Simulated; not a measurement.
# ThRu3B2 (ThB2Ru3-type): an atom of B hops into a vacancy, part 2 of 2

Aim: the barrier for B3 to jump 3.03 Å into the empty B site beside it, in a 1×1×2 supercell of ThRu3B2 (ThB2Ru3-type) with one B atom removed. Both ends are relaxed, then joined by a climbing-image band.

DFT PBEsol, scalar-relativistic, plane waves, PAW. The steps go on from the part before.

### 6 The output, continued: one B removed and a neighbour moved into its place, atoms relaxed

Output, continued, cut to the lines that bear on the results:

```text
SCF converged after 6 iterations
Free energy (F): -61473.055301 eV
[...]
E sigma→0 (E₀):  -61473.047109 eV
Entropy (-TS):   -0.016385 eV (-1.490 meV/atom)
Fermi energy:    19.084400 eV
[...]
--- Forces (eV/Å), atoms counted from 1 ---
  atom   1  Th     0.00000000    -0.00000000     0.00000000
  atom   2  B      0.00000000     0.00000000     0.00000000
  atom   3  B      0.00000000    -0.00000000     0.00000000
  atom   4  Ru    -0.00000000     0.00082583    -0.00247255
  atom   5  Ru     0.00071519    -0.00041292    -0.00247255
  atom   6  Ru    -0.00071519    -0.00041292    -0.00247255
  atom   7  Th     0.00000000    -0.00000000     0.00000000
  atom   8  B      0.00000000     0.00000000     0.00000000
[...]
--- Stress (GPa, compression-positive) ---
       -6.589807       0.000000       0.000000
        0.000000      -6.589807       0.000000
[...]
  atoms:
    - { symbol: Th, position: [4.368663975131601e-17, 4.7563035293115196e-17, -1.2992957163379426e-20] }
    - { symbol: B, position: [0.3333333333333334, 0.6666666666666669, -1.2992957163379426e-20] }
    - { symbol: B, position: [0.6666666666666669, 0.3333333333333334, 0.49999999999999994] }
    - { symbol: Ru, position: [0.5014124820302888, 0.0028249640605774867, 0.25251358432922766] }
    - { symbol: Ru, position: [0.5014124820302888, 0.49858751796971135, 0.25251358432922766] }
    - { symbol: Ru, position: [-0.0028249640605774173, 0.49858751796971135, 0.25251358432922766] }
    - { symbol: Th, position: [4.368663975131601e-17, 4.7563035293115196e-17, 0.49999999999999994] }
    - { symbol: B, position: [0.3333333333333334, 0.6666666666666669, 0.49999999999999994] }
    - { symbol: Ru, position: [0.5014124820302888, 0.0028249640605774867, 0.7474864156707721] }
    - { symbol: Ru, position: [0.5014124820302888, 0.49858751796971135, 0.7474864156707721] }
    - { symbol: Ru, position: [-0.0028249640605774173, 0.49858751796971135, 0.7474864156707721] }
```

Wall time 4 s (8 threads of Arm Neoverse V1, shared host); peak memory 0.68 GiB.

Relaxation path:

```csv
step,energy from step 1 (eV/cell),largest force component (eV/Å)
1,0.0000,0.4489
2,-0.0286,0.0578
3,-0.0295,0.0025
```

Step 1 is the start.

The largest move, 0.02 Å, is shared by several atoms, Ru11 among them.

### 7 The band

crystal.atoms is the relaxed first end and neb.final_atoms the relaxed second end.

Input file input.yaml:

```yaml
crystal:
  lattice:
    - [5.4985718682, 0.0, 0.0]
    - [-2.7492859341, 4.7619029224, 0.0]
    - [0.0, 0.0, 6.0687544874]
  atoms:
    - { symbol: Th, position: [0.0, 0.0, 0.0] }
    - { symbol: B, position: [0.3333333333, 0.6666666667, 0.0] }
    - { symbol: B, position: [0.6666666667, 0.3333333333, 0.0] }
    - { symbol: Ru, position: [0.5014124847, 0.0028249693, 0.247486411] }
    - { symbol: Ru, position: [0.5014124847, 0.4985875153, 0.247486411] }
    - { symbol: Ru, position: [-0.0028249693, 0.4985875153, 0.247486411] }
    - { symbol: Th, position: [0.0, 0.0, 0.5] }
    - { symbol: B, position: [0.3333333333, 0.6666666667, 0.5] }
    - { symbol: Ru, position: [0.5014124847, 0.0028249693, 0.752513589] }
    - { symbol: Ru, position: [0.5014124847, 0.4985875153, 0.752513589] }
    - { symbol: Ru, position: [-0.0028249693, 0.4985875153, 0.752513589] }
basis:
  ecutwfc: 420
  ecutrho_ratio: 4
kpoints:
  mp_grid: { grid: [3, 3, 3] }
hamiltonian:
  xc: pbesol
scf:
  occupations: { method: gaussian, width: 0.05 }
output:
  forces: true
  stress: false
  eigenvalues: true
neb:
  images: 3
  climbing: immediate
  f_tol: 0.08
  max_iterations: 30
  order_check: false
  final_atoms:
    - { symbol: Th, position: [0.0, 0.0, 0.0] }
    - { symbol: B, position: [0.33333333, 0.66666667, 0.0] }
    - { symbol: B, position: [0.66666667, 0.33333333, 0.5] }
    - { symbol: Ru, position: [0.50141248, 0.00282496, 0.25251358] }
    - { symbol: Ru, position: [0.50141248, 0.49858752, 0.25251358] }
    - { symbol: Ru, position: [-0.00282496, 0.49858752, 0.25251358] }
    - { symbol: Th, position: [0.0, 0.0, 0.5] }
    - { symbol: B, position: [0.33333333, 0.66666667, 0.5] }
    - { symbol: Ru, position: [0.50141248, 0.00282496, 0.74748642] }
    - { symbol: Ru, position: [0.50141248, 0.49858752, 0.74748642] }
    - { symbol: Ru, position: [-0.00282496, 0.49858752, 0.74748642] }
```

On the command line:

```
> dft run input.yaml --threads 8 --pin off --max-ram 12288MiB --backend cpu --events-out ev --progress --plain --runs-dir out
```

The program printed, cut to the lines that bear on the results:

```text
Warning: neb: disabling space-group detection — the band's intermediate images generally break the endpoint symmetry, so no spatial operation reduces the k-mesh or symmetrises the density, except that a semilocal band can use its path's symmetry ahead of convergence; time reversal is [...]
Warning: RAYON_NUM_THREADS=8 ignored (pool sized by the plan → 8); use --threads N
[...]
Pseudopotentials: kind: paw
Pseudopotential: Th, paw, valence charge 12, recommended cutoff 420 eV (normal), Th.paw
Pseudopotential: B, paw, valence charge 3, recommended cutoff 420 eV (normal), B.paw
Pseudopotential: Ru, paw, valence charge 16, recommended cutoff 420 eV (normal), Ru.paw
Functional definition: PBEsol
[...]
parallel-image band execution: 3 concurrent image workers
NEB image 0
Crystal: 11 atoms, lattice volume = 158.902 Å³
Basis set: ecut = 420 eV, 3087 PW (Γ), exchange–correlation on 80×80×90 points (8 copies of the dense FFT grid, shifted against one another)
Bands: 78, of which v1, the nominal top of the filled ones, is band 65 counted from 1 (64 counted from 0)
Symmetry: 1 space group operations
k-points: 14 of 27 (time reversal used)
[...]
SCF iter   1: F=—  HF=-61473.092565 eV  |F-HF|=—  |Δ(HF+E_count)|=         —  Δρ=1.30e-2  dr2=3.01e-1  ethr=1.77e-3  ⟨swp⟩=5.2  Hψ=3820  notcnv=0  defer=9
[...]
NEB image 4
[...]
NEB end point (image 0): max|allowed force component| = 2.482e-3 eV/Å (the criterion of neb.relax_end_points is 1.600e-2)
NEB end point (image 4): max|allowed force component| = 2.480e-3 eV/Å (the criterion of neb.relax_end_points is 1.600e-2)
NEB image 1
[...]
NEB image 2
[...]
NEB image 3
[...]
NEB iter   1: max|band force component| = 1.496e1 eV/Å  barrier→ = 9.8358 eV  barrier← = 9.8358 eV  CI = image 2  Δτ_max = 0.1554 Å  (38 SCF iters)
NEB image 1
[...]
NEB image 2
[...]
NEB image 3
[...]
SCF iter   7: F=—  HF=-61470.449684 eV  |F-HF|=—  |Δ(HF+E_count)|=   2.27e-4  Δρ=2.09e-5  dr2=7.22e-7  ethr=1.08e-8  ⟨swp⟩=2.0  Hψ=1969  notcnv=0  defer=84
```

### 8 The output, continued: hop of B into the vacancy

The log, continued, cut to the lines that bear on the results:

```text
SCF iter   8: F=—  HF=-61470.449683 eV  |F-HF|=—  |Δ(HF+E_count)|=   8.94e-8  Δρ=6.56e-6  dr2=1.23e-7  ethr=7.75e-11  ⟨swp⟩=14.3  Hψ=5438  notcnv=0
[...]
NEB iter   2: max|band force component| = 3.803e0 eV/Å  barrier→ = 5.9285 eV  barrier← = 5.9285 eV  CI = image 2  Δτ_max = 0.1993 Å  (26 SCF iters)
[...]
NEB iter   5: max|band force component| = 1.222e-1 eV/Å  barrier→ = 5.3721 eV  barrier← = 5.3721 eV  CI = image 2  Δτ_max = 0.0063 Å  (21 SCF iters)
[...]
NEB iter   6: max|band force component| = 1.988e-2 eV/Å  barrier→ = 5.3716 eV  barrier← = 5.3716 eV  CI = image 2  Δτ_max = 0.0000 Å  (18 SCF iters)
SCF converged after 6 iterations
Free energy (F): -61467.683708 eV
[...]
E sigma→0 (E₀):  -61467.674627 eV
Entropy (-TS):   -0.018162 eV (-1.651 meV/atom)
Fermi energy:    19.161316 eV
[...]
--- Forces (eV/Å), atoms counted from 1 ---
[...]
    - [0.0, 0.0, 6.0687544874]
  atoms:
    - { symbol: Th, position: [-1.2587327488807494e-7, 1.8397832309654337e-8, -0.007328626730807063] }
    - { symbol: B, position: [0.3333332792639139, 0.6666666641114228, -0.0319286542564295] }
    - { symbol: B, position: [0.6666666817541247, 0.33333334303006107, 0.25000000013159546] }
    - { symbol: Ru, position: [0.48031335969925765, -0.03937328978379782, 0.25000000168303743] }
    - { symbol: Ru, position: [0.48031336406631264, 0.5196866553591775, 0.24999997783127365] }
    - { symbol: Ru, position: [0.039373300098246855, 0.519686655868958, 0.2500000214978626] }
    - { symbol: Th, position: [1.2683514422036394e-7, -5.640016483476697e-9, 0.5073286215841054] }
    - { symbol: B, position: [0.3333333731464464, 0.6666666540542604, 0.5319286514779021] }
    - { symbol: Ru, position: [0.5089567798477033, 0.017913569838551517, 0.7499999994395314] }
    - { symbol: Ru, position: [0.5089567829949626, 0.4910432011794606, 0.7500000297470323] }
    - { symbol: Ru, position: [-0.017913590082836883, 0.4910432018340902, 0.7499999775948962] }
```

Wall time 83 s (8 threads of Arm Neoverse V1, shared host); peak memory 1.4 GiB.

### 9 The band, image by image

The 3 inner images lie between the fixed ends 0 and 4. Energy is taken from image 0, and the path length is the program's own coordinate along the band.

| image | path (Å) | energy (eV) | B3 x y z (Å) | band force (eV/Å) |
| --- | --- | --- | --- | --- |
| 0 | 0.000 | 0.0000 | 2.75 1.59 0.00 | - |
| 1 | 0.775 | 2.3639 | 2.75 1.59 0.73 | 0.009 |
| 2* | 1.550 | 5.3716 | 2.75 1.59 1.52 | 0.020 |
| 3 | 2.325 | 2.3639 | 2.75 1.59 2.31 | 0.009 |
| 4 | 3.100 | 0.0000 | 2.75 1.59 3.03 | - |

The star marks the climbing image.

image, energy (eV) and a bar:
```
        0      0.000 
        1      2.364 #############
        2      5.372 ##############################
        3      2.364 #############
        4      0.000
```

How the highest energy settled:

```csv
iteration,highest image above image 0 (eV),largest band force (eV/Å)
1,9.8358,14.962
2,5.9285,3.803
3,5.5745,1.620
4,5.3973,0.460
5,5.3721,0.122
6,5.3716,0.020
```

Positions of all images (Å):

```xyz
11
Lattice="5.499 0.000 0.000 -2.749 4.762 0.000 0.000 0.000 6.069" Properties=species:S:1:pos:R:3 pbc="T T T" image=0 dE=0.0000
Th    0.000    0.000    0.000
B     0.000    3.175    0.000
B     2.749    1.587    0.000
Ru    2.749    0.013    1.502
Ru    1.386    2.374    1.502
Ru   -1.386    2.374    1.502
Th    0.000    0.000    3.034
B     0.000    3.175    3.034
Ru    2.749    0.013    4.567
Ru    1.386    2.374    4.567
Ru   -1.386    2.374    4.567
11
Lattice="5.499 0.000 0.000 -2.749 4.762 0.000 0.000 0.000 6.069" Properties=species:S:1:pos:R:3 pbc="T T T" image=1 dE=2.3639
Th    0.000    0.000   -0.069
B     0.000    3.175   -0.151
B     2.749    1.587    0.727
Ru    2.749   -0.114    1.551
Ru    1.276    2.438    1.551
Ru   -1.276    2.438    1.551
Th    0.000    0.000    3.007
B     0.000    3.175    3.207
Ru    2.749    0.071    4.553
Ru    1.437    2.345    4.553
Ru   -1.437    2.345    4.553
11
Lattice="5.499 0.000 0.000 -2.749 4.762 0.000 0.000 0.000 6.069" Properties=species:S:1:pos:R:3 pbc="T T T" image=2 dE=5.3716
Th    0.000    0.000   -0.044
B     0.000    3.175   -0.194
B     2.749    1.587    1.517
Ru    2.749   -0.187    1.517
Ru    1.212    2.475    1.517
Ru   -1.212    2.475    1.517
Th    0.000    0.000    3.079
B     0.000    3.175    3.228
Ru    2.749    0.085    4.552
Ru    1.449    2.338    4.552
Ru   -1.449    2.338    4.552
11
Lattice="5.499 0.000 0.000 -2.749 4.762 0.000 0.000 0.000 6.069" Properties=species:S:1:pos:R:3 pbc="T T T" image=3 dE=2.3639
Th    0.000    0.000    0.028
B     0.000    3.175   -0.173
B     2.749    1.587    2.308
Ru    2.749   -0.114    1.484
Ru    1.276    2.438    1.484
Ru   -1.276    2.438    1.484
Th    0.000    0.000    3.103
B     0.000    3.175    3.185
Ru    2.749    0.071    4.550
Ru    1.437    2.345    4.550
Ru   -1.437    2.345    4.550
11
Lattice="5.499 0.000 0.000 -2.749 4.762 0.000 0.000 0.000 6.069" Properties=species:S:1:pos:R:3 pbc="T T T" image=4 dE=0.0000
Th    0.000    0.000    0.000
B     0.000    3.175    0.000
B     2.749    1.587    3.034
Ru    2.749    0.013    1.532
Ru    1.386    2.374    1.532
Ru   -1.386    2.374    1.532
Th    0.000    0.000    3.034
B     0.000    3.175    3.034
Ru    2.749    0.013    4.536
Ru    1.386    2.374    4.536
Ru   -1.386    2.374    4.536
```

### 10 Outcome

The summary covers parts 1 to 2.

| quantity | value |
| --- | --- |
| relaxation of the first end | 0.03 eV gained, farthest move 0.02 Å (Ru9) |
| relaxation of the second end | 0.03 eV gained, farthest move 0.02 Å (Ru11) |
| barrier forwards | 5.372 eV |
| barrier backwards | 5.372 eV |
| second end relative to first | 0.000 eV |
| highest image | 2 of 0 to 4, climbing |
| band iterations | 6 |

The top lies 5.37 eV above the first end, or 208 kT at room temperature; with a typical attempt rate of 10^13 per second that is roughly 10^-77 events a second. Both ends agree in energy to 1 meV. The input switches the test of curvatures off, so the top was not shown to be a first-order saddle. The cell of 11 atoms is small, so the barrier is not converged with size. The volume was held, and the relaxed vacancy cell stands at -4.6 GPa. Spin–orbit coupling is left out, though the cell holds Th; in elements this heavy it can shift levels and gaps by tenths of an eV. The k-mesh is coarse, so small energy differences aren't converged.
